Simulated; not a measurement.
# FH₅SSi₂: one molecule under many settings

How do the results and run time of FH₅SSi₂ respond when the settings are drawn wide?

The runs use an electronic-structure code, Gaussian basis; the settings change from run to run.

## (1) The relaxed structure

The geometry comes from an earlier relaxation with PBE0-D4 in a triple-zeta def2 set; it is a stationary point, not always the lowest conformer.

9 atoms, charge 0, spin multiplicity 1.

Atoms are counted from 1 here; the program's logs count them from 0.

Bond lengths: F1–Si2 1.604 Å, Si2–Si3 2.338 Å, Si2–S4 2.124 Å, Si2–H5 1.483 Å, Si3–H6 1.486 Å, Si3–H7 1.486 Å, Si3–H8 1.488 Å, S4–H9 1.344 Å. Angles: F1–Si2–Si3 108.5°, F1–Si2–S4 111.6°, F1–Si2–H5 107.3°, Si3–Si2–S4 110.4°, Si3–Si2–H5 114.8°, S4–Si2–H5 104.2°, Si2–Si3–H6 108.8°, Si2–Si3–H7 111.5°, Si2–Si3–H8 108.5°, H6–Si3–H7 109.5°, H6–Si3–H8 109.1°, H7–Si3–H8 109.3°, Si2–S4–H9 95.0°.

## (2) PBE0-DH/ANO-RCC-VTZP

Set apart from the defaults: unrestricted orbitals, atoms shaken by 0.15 Å, the search for lower states set to light.

in.yaml

```yaml
crystal:
  periodic: [false, false, false]
  atoms:
    - {symbol: F, position_ang: [-1.951507, 0.550918, -0.099212]}
    - {symbol: Si, position_ang: [-0.493689, 0.872988, -0.229270]}
    - {symbol: Si, position_ang: [0.532174, -0.604880, 0.963412]}
    - {symbol: S, position_ang: [0.196928, 0.700039, -2.346688]}
    - {symbol: H, position_ang: [-0.345408, 2.458587, -0.155721]}
    - {symbol: H, position_ang: [2.052513, -0.290265, 1.063126]}
    - {symbol: H, position_ang: [0.050504, -0.331594, 2.358836]}
    - {symbol: H, position_ang: [0.453432, -1.546861, 0.247014]}
    - {symbol: H, position_ang: [0.013955, -0.928795, -2.209870]}
basis:
  gaussian: {orbitals: ANO-RCC-VTZP}
magnetization: {spin_polarized: true, initial_magnetization: 0}
hamiltonian: {xc: {name: PBE0-DH}}
scf: {lower_state_search: light}
output: {forces: true}
```

Command:

```console
> dft run in.yaml --threads 2 --pin off --events-out ev --progress --plain --max-ram 4352MiB
```

What it wrote:

```text
Functional definition: PBE0-DH
  name "PBE0-DH"
  cite "Brémond & Adamo, J. Chem. Phys. 135, 024106 (2011) doi:10.1063/1.3604569"
  cite "Perdew, Burke & Ernzerhof, Phys. Rev. Lett. 77, 3865 (1996) doi:10.1103/PhysRevLett.77.3865"
  parameter a = 1/2
  parameter c = 1/8
  exchange = (1 - a)*pbe_x + a*exact_x
  correlation = (1 - c)*pbe_c + c*(mp2_os + mp2_ss)
1190 factors; integrals over basis functions are off by at most 1.0e-3 eV
mean field evaluation 1: about -29436.6274 eV, gradient 2.1e1 eV
mean field evaluation 2: about -29436.7127 eV, gradient 2.1e1 eV
mean field evaluation 4: about -29438.2970 eV, gradient 1.8e0 eV
mean field evaluation 8: about -29438.3156 eV, gradient 1.6e-1 eV
mean field evaluation 16: about -29438.3157 eV, gradient 5.5e-5 eV
mean field -29438.31574130 eV, -1081.8381494856 hartree, gradient 3.5e-6 eV, S^2 0.000000; 0 other end points of the search recorded, 0 dependent functions left out
16 core orbitals not correlated: weight in the atoms' cores, before any rotation towards them, 1.000 or more for the frozen orbitals, at most 0.000 for the correlated occupied ones
reference -29438.31577221 eV, -1081.8381506218 hartree; 13, 13 occupied and 173, 173 virtual orbitals, 1190 factors
second order -22.99843560 eV of doubles, -0.00000000 eV of singles
the calculation of the forces begins
Total energy: -29441.19057666 eV, -1081.9437977367 hartree
Relativity: scalar
Atom 0 at    -1.951507     0.550918    -0.099212 Å, force    -4.734029    -0.998703     0.359464 eV/Å
Atom 1 at    -0.493689     0.872988    -0.229270 Å, force     3.839020     4.755640    -3.477483 eV/Å
Atom 2 at     0.532174    -0.604880     0.963412 Å, force     3.813634     8.364014     7.752460 eV/Å
Atom 3 at     0.196928     0.700039    -2.346688 Å, force    -0.927191    -4.121315     1.619838 eV/Å
Atom 4 at    -0.345408     2.458587    -0.155721 Å, force    -0.059157    -1.648774     0.354102 eV/Å
Atom 5 at     2.052513    -0.290265     1.063126 Å, force    -1.078717    -0.142839    -0.151792 eV/Å
Atom 6 at     0.050504    -0.331594     2.358836 Å, force    -0.186841    -0.906307    -0.234544 eV/Å
Atom 7 at     0.453432    -1.546861     0.247014 Å, force    -1.182149    -9.170505    -5.682548 eV/Å
Atom 8 at     0.013955    -0.928795    -2.209870 Å, force     0.515431     3.868788    -0.539497 eV/Å
Dipole moment:     0.058564    -0.305735     0.355093 e Å
```

It took 43 s on 2 threads of Intel Xeon at 2.80GHz, shared host; peak memory 1.1 GiB.

Largest force 12.025 eV/Å, dipole 2.27 D, ⟨S²⟩ 0.000.

## (3) CAM-B3LYP/ANO-RCC-VTZP

This run has atoms shaken by 0.03 Å, finite nuclei.

in.yaml

```yaml
crystal:
  periodic: [false, false, false]
  atoms:
    - {symbol: F, position_ang: [-2.155409, 0.495791, -0.161971]}
    - {symbol: Si, position_ang: [-0.586856, 0.786307, -0.302798]}
    - {symbol: Si, position_ang: [0.592828, -0.586434, 1.079257]}
    - {symbol: S, position_ang: [0.034209, 0.551772, -2.374535]}
    - {symbol: H, position_ang: [-0.359600, 2.257933, -0.008476]}
    - {symbol: H, position_ang: [2.035657, -0.198676, 1.097459]}
    - {symbol: H, position_ang: [0.014245, -0.619849, 2.445635]}
    - {symbol: H, position_ang: [0.374622, -2.017939, 0.509874]}
    - {symbol: H, position_ang: [0.100637, -0.775577, -2.225054]}
basis:
  gaussian: {orbitals: ANO-RCC-VTZP, nuclear_model: gaussian}
hamiltonian: {xc: {name: CAM-B3LYP}}
output: {forces: true}
```

The command is unchanged.

What it wrote:

```text
Functional definition: CAM-B3LYP
  name "CAM-B3LYP"
  cite "Yanai, Tew & Handy, Chem. Phys. Lett. 393, 51 (2004) doi:10.1016/j.cplett.2004.06.011"
  cite "Iikura, Tsuneda, Yanai & Hirao, J. Chem. Phys. 115, 3540 (2001) doi:10.1063/1.1383587"
  cite "Becke, Phys. Rev. A 38, 3098 (1988) doi:10.1103/PhysRevA.38.3098"
  cite "Lee, Yang & Parr, Phys. Rev. B 37, 785 (1988) doi:10.1103/PhysRevB.37.785"
  cite "Vosko, Wilk & Nusair, Can. J. Phys. 58, 1200 (1980) doi:10.1139/p80-159"
  parameter alpha = 0.19
  parameter beta = 0.46
  parameter omega = 0.33/bohr
  parameter ac = 0.81
  # Exact exchange under (alpha + beta erf(omega r))/r, Becke's under what is left of 1/r.
  exchange = (1 - alpha - beta)*b88_x + beta*b88_x_sr(omega) + alpha*exact_x + beta*exact_x_lr(omega)
  correlation = (1 - ac)*vwn5_c + ac*lyp_c
1570 factors; their error is unknown
442 factors; integrals over basis functions are off by at most 2.3e-5 eV
mean field evaluation 1: about -29457.0294 eV, gradient 3.4e1 eV
mean field evaluation 2: about -29456.0964 eV, gradient 4.6e1 eV
mean field evaluation 4: about -29458.8565 eV, gradient 1.2e0 eV
mean field evaluation 8: about -29459.0394 eV, gradient 1.6e-1 eV
mean field evaluation 16: about -29459.0394 eV, gradient 2.6e-5 eV
mean field -29459.03940150 eV, -1082.5997299509 hartree, gradient 2.6e-5 eV, S^2 0.000000; 0 other end points of the search recorded, 0 dependent functions left out
the calculation of the forces begins
reference -29459.03955463 eV, -1082.5997355783 hartree; 29, 29 occupied and 173, 173 virtual orbitals, 1570 factors
Total energy: -29459.03955463 eV, -1082.5997355783 hartree
Relativity: scalar
Atom 0 at    -2.155409     0.495791    -0.161971 Å, force    -0.215895    -0.084308     0.072053 eV/Å
Atom 1 at    -0.586856     0.786307    -0.302798 Å, force     0.309539     1.428528    -0.880980 eV/Å
Atom 2 at     0.592828    -0.586434     1.079257 Å, force     0.075879    -1.610791     0.035126 eV/Å
Atom 3 at     0.034209     0.551772    -2.374535 Å, force    -0.206863     0.033164     0.799187 eV/Å
Atom 4 at    -0.359600     2.257933    -0.008476 Å, force    -0.200417    -0.651258    -0.153210 eV/Å
Atom 5 at     2.035657    -0.198676     1.097459 Å, force    -0.312947    -0.135934    -0.001142 eV/Å
Atom 6 at     0.014245    -0.619849     2.445635 Å, force     0.131278     0.151115    -0.058852 eV/Å
Atom 7 at     0.374622    -2.017939     0.509874 Å, force     0.374517     1.017148     0.379514 eV/Å
Atom 8 at     0.100637    -0.775577    -2.225054 Å, force     0.044909    -0.147664    -0.191698 eV/Å
Dipole moment:     0.275055    -0.108571     0.202435 e Å
```

It took 17 s on 2 threads of Intel Xeon at 2.80GHz, shared host; peak memory 0.91 GiB.

Largest force 1.707 eV/Å, dipole 1.72 D.

## (4) PBE/6-31++G**

Options: charge +1, multiplicity 2, atoms shaken by 0.03 Å, a grid of angular degree 23, relativity set to none, high accuracy.

in.yaml

```yaml
crystal:
  periodic: [false, false, false]
  atoms:
    - {symbol: F, position_ang: [-2.149258, 0.519307, -0.120026]}
    - {symbol: Si, position_ang: [-0.596791, 0.813821, -0.330244]}
    - {symbol: Si, position_ang: [0.524201, -0.624953, 1.052866]}
    - {symbol: S, position_ang: [0.047565, 0.574926, -2.302191]}
    - {symbol: H, position_ang: [-0.389688, 2.283656, -0.048135]}
    - {symbol: H, position_ang: [2.030588, -0.165062, 1.084740]}
    - {symbol: H, position_ang: [0.039741, -0.630864, 2.493236]}
    - {symbol: H, position_ang: [0.476651, -2.039452, 0.563566]}
    - {symbol: H, position_ang: [0.088596, -0.778803, -2.276857]}
basis:
  gaussian: {orbitals: "6-31++G**", final_grid: {core_spheres: 8, valence_spheres: 7, degree: 23}}
total_charge: 1
magnetization: {spin_polarized: true, initial_magnetization: 1}
hamiltonian: {xc: {name: PBE}, pseudopotentials: {relativity: none}}
accuracy: high
```

The command is unchanged.

What it wrote:

```text
Functional definition: PBE
  name "PBE"
  cite "Perdew, Burke & Ernzerhof, Phys. Rev. Lett. 77, 3865 (1996) doi:10.1103/PhysRevLett.77.3865"
  parent pbe
  parameter kappa = 0.804
  parameter beta = 0.06672455060314922
  exchange = pbe_x(kappa = kappa, mu = beta*pi^2/3)
  correlation = pbe_c(beta = beta)
2422 factors; integrals over basis functions are off by at most 4.0e-9 eV
mean field evaluation 1: about -29355.5185 eV, gradient 4.7e1 eV
mean field evaluation 2: about -29159.3688 eV, gradient 1.7e2 eV
mean field evaluation 4: about -29361.5827 eV, gradient 1.8e1 eV
mean field evaluation 8: about -29364.4381 eV, gradient 1.9e-1 eV
mean field evaluation 16: about -29364.4310 eV, gradient 1.7e-3 eV
mean field evaluation 32: about -29362.0917 eV, gradient 9.5e0 eV
mean field -29364.43104846 eV, -1079.1229371045 hartree, gradient 1.0e-7 eV, S^2 0.752340; 6 other end points of the search recorded, 0 dependent functions left out
reference -29364.43105877 eV, -1079.1229374835 hartree; 29, 28 occupied and 89, 90 virtual orbitals, 2422 factors
Total energy: -29364.43105877 eV, -1079.1229374835 hartree
```

It took 7 s on 2 threads of Intel Xeon at 2.80GHz, shared host; peak memory 0.37 GiB.

⟨S²⟩ 0.752.

## (5) PBE/6-31G

Options: D4 dispersion.

in.yaml

```yaml
crystal:
  periodic: [false, false, false]
  atoms:
    - {symbol: F, position_ang: [-2.158098, 0.539306, -0.159698]}
    - {symbol: Si, position_ang: [-0.588294, 0.823099, -0.330197]}
    - {symbol: Si, position_ang: [0.583767, -0.629567, 1.078227]}
    - {symbol: S, position_ang: [0.037979, 0.569426, -2.344258]}
    - {symbol: H, position_ang: [-0.367727, 2.264361, -0.059867]}
    - {symbol: H, position_ang: [2.015177, -0.230008, 1.092580]}
    - {symbol: H, position_ang: [0.045029, -0.599087, 2.463228]}
    - {symbol: H, position_ang: [0.468153, -2.010387, 0.535988]}
    - {symbol: H, position_ang: [0.052516, -0.773642, -2.293104]}
basis:
  gaussian: {orbitals: 6-31G}
hamiltonian: {xc: {name: PBE}, dispersion: d4}
```

Same command.

What it wrote:

```text
Functional definition: PBE
  name "PBE"
  cite "Perdew, Burke & Ernzerhof, Phys. Rev. Lett. 77, 3865 (1996) doi:10.1103/PhysRevLett.77.3865"
  parent pbe
  parameter kappa = 0.804
  parameter beta = 0.06672455060314922
  exchange = pbe_x(kappa = kappa, mu = beta*pi^2/3)
  correlation = pbe_c(beta = beta)
655 factors; integrals over basis functions are off by at most 2.8e-4 eV
mean field evaluation 1: about -29368.2584 eV, gradient 3.3e1 eV
mean field evaluation 2: about -29362.3018 eV, gradient 7.1e1 eV
mean field evaluation 4: about -29370.4495 eV, gradient 3.5e0 eV
mean field evaluation 8: about -29370.4787 eV, gradient 2.2e-1 eV
mean field evaluation 16: about -29370.4789 eV, gradient 4.0e-5 eV
mean field -29370.47885559 eV, -1079.3451899174 hartree, gradient 4.0e-5 eV, S^2 0.000000; 0 other end points of the search recorded, 0 dependent functions left out
reference -29370.47889663 eV, -1079.3451914255 hartree; 29, 29 occupied and 29, 29 virtual orbitals, 655 factors
Total energy: -29370.69859712 eV, -1079.3532652696 hartree
```

It took 0.85 s on 2 threads of Intel Xeon at 2.80GHz, shared host.

## (6) wB97X-V/6-31G*

Changes to in.yaml since step 5:

```diff
@@ -13,3 +13,4 @@
 basis:
-  gaussian: {orbitals: 6-31G}
-hamiltonian: {xc: {name: PBE}, dispersion: d4}
+  gaussian: {orbitals: "6-31G*"}
+hamiltonian: {xc: {name: wB97X-V}}
+output: {forces: true}
```

Launched as before.

What it wrote:

```text
Functional definition: wB97X-V
  name "wB97X-V"
  cite "Mardirossian & Head-Gordon, Phys. Chem. Chem. Phys. 16, 9904 (2014) doi:10.1039/C3CP54374A"
  cite "Becke, J. Chem. Phys. 107, 8554 (1997) doi:10.1063/1.475007"
  cite "Vydrov & Van Voorhis, J. Chem. Phys. 133, 244103 (2010) doi:10.1063/1.3521275"
  parameter omega = 0.3/bohr
  parameter cx = 0.167
  parameter cx1 = 0.603
  parameter cx2 = 1.194
  parameter css0 = 0.556
  parameter css1 = -0.257
  parameter cos0 = 1.219
  parameter cos1 = -1.850
  parameter b = 6.0
  parameter c = 0.01
  exchange = spin_sum(e_x_unif_sr(omega)*poly(b97_u_x, 1 - cx, cx1, cx2)) + cx*exact_x_sr(omega) + exact_x_lr(omega)
  correlation = spin_sum(e_c_pw_same_spin*poly(b97_u_same, css0, css1))
      + integral(e_c_pw_opposite_spin*poly(b97_u_opposite, cos0, cos1)) + vv10(b, c)
782 factors; integrals over basis functions are off by at most 9.3e-4 eV
241 factors; integrals over basis functions are off by at most 3.0e-6 eV
mean field evaluation 1: about -29382.6008 eV, gradient 2.9e1 eV
mean field evaluation 2: about -29382.9331 eV, gradient 3.2e1 eV
mean field evaluation 4: about -29384.3635 eV, gradient 8.8e-1 eV
mean field evaluation 8: about -29384.5041 eV, gradient 5.3e-2 eV
mean field evaluation 16: about -29384.5041 eV, gradient 3.0e-5 eV
mean field -29384.50413852 eV, -1079.8606095585 hartree, gradient 3.0e-5 eV, S^2 0.000000; 0 other end points of the search recorded, 0 dependent functions left out
the calculation of the forces begins
reference -29384.50413660 eV, -1079.8606094879 hartree; 29, 29 occupied and 53, 53 virtual orbitals, 782 factors
Total energy: -29384.50413660 eV, -1079.8606094879 hartree
Atom 0 at    -2.158098     0.539306    -0.159698 Å, force    -0.527293    -0.124363     0.040567 eV/Å
Atom 1 at    -0.588294     0.823099    -0.330197 Å, force     0.444173     0.147327     0.135425 eV/Å
Atom 2 at     0.583767    -0.629567     1.078227 Å, force    -0.047849     0.077087    -0.060165 eV/Å
Atom 3 at     0.037979     0.569426    -2.344258 Å, force     0.032028    -0.074633    -0.027152 eV/Å
Atom 4 at    -0.367727     2.264361    -0.059867 Å, force     0.045172     0.025413     0.007978 eV/Å
Atom 5 at     2.015177    -0.230008     1.092580 Å, force     0.023841    -0.006656     0.003398 eV/Å
Atom 6 at     0.045029    -0.599087     2.463228 Å, force    -0.001544     0.002561     0.011741 eV/Å
Atom 7 at     0.468153    -2.010387     0.535988 Å, force     0.013014    -0.028657    -0.000325 eV/Å
Atom 8 at     0.052516    -0.773642    -2.293104 Å, force     0.018457    -0.018080    -0.111468 eV/Å
Dipole moment:     0.200078    -0.166640     0.222979 e Å
```

Wall time 6 s (2 threads of Intel Xeon at 2.80GHz, shared host); peak memory 0.25 GiB.

Largest force 0.543 eV/Å, dipole 1.65 D.

[end of part 1 of 2]
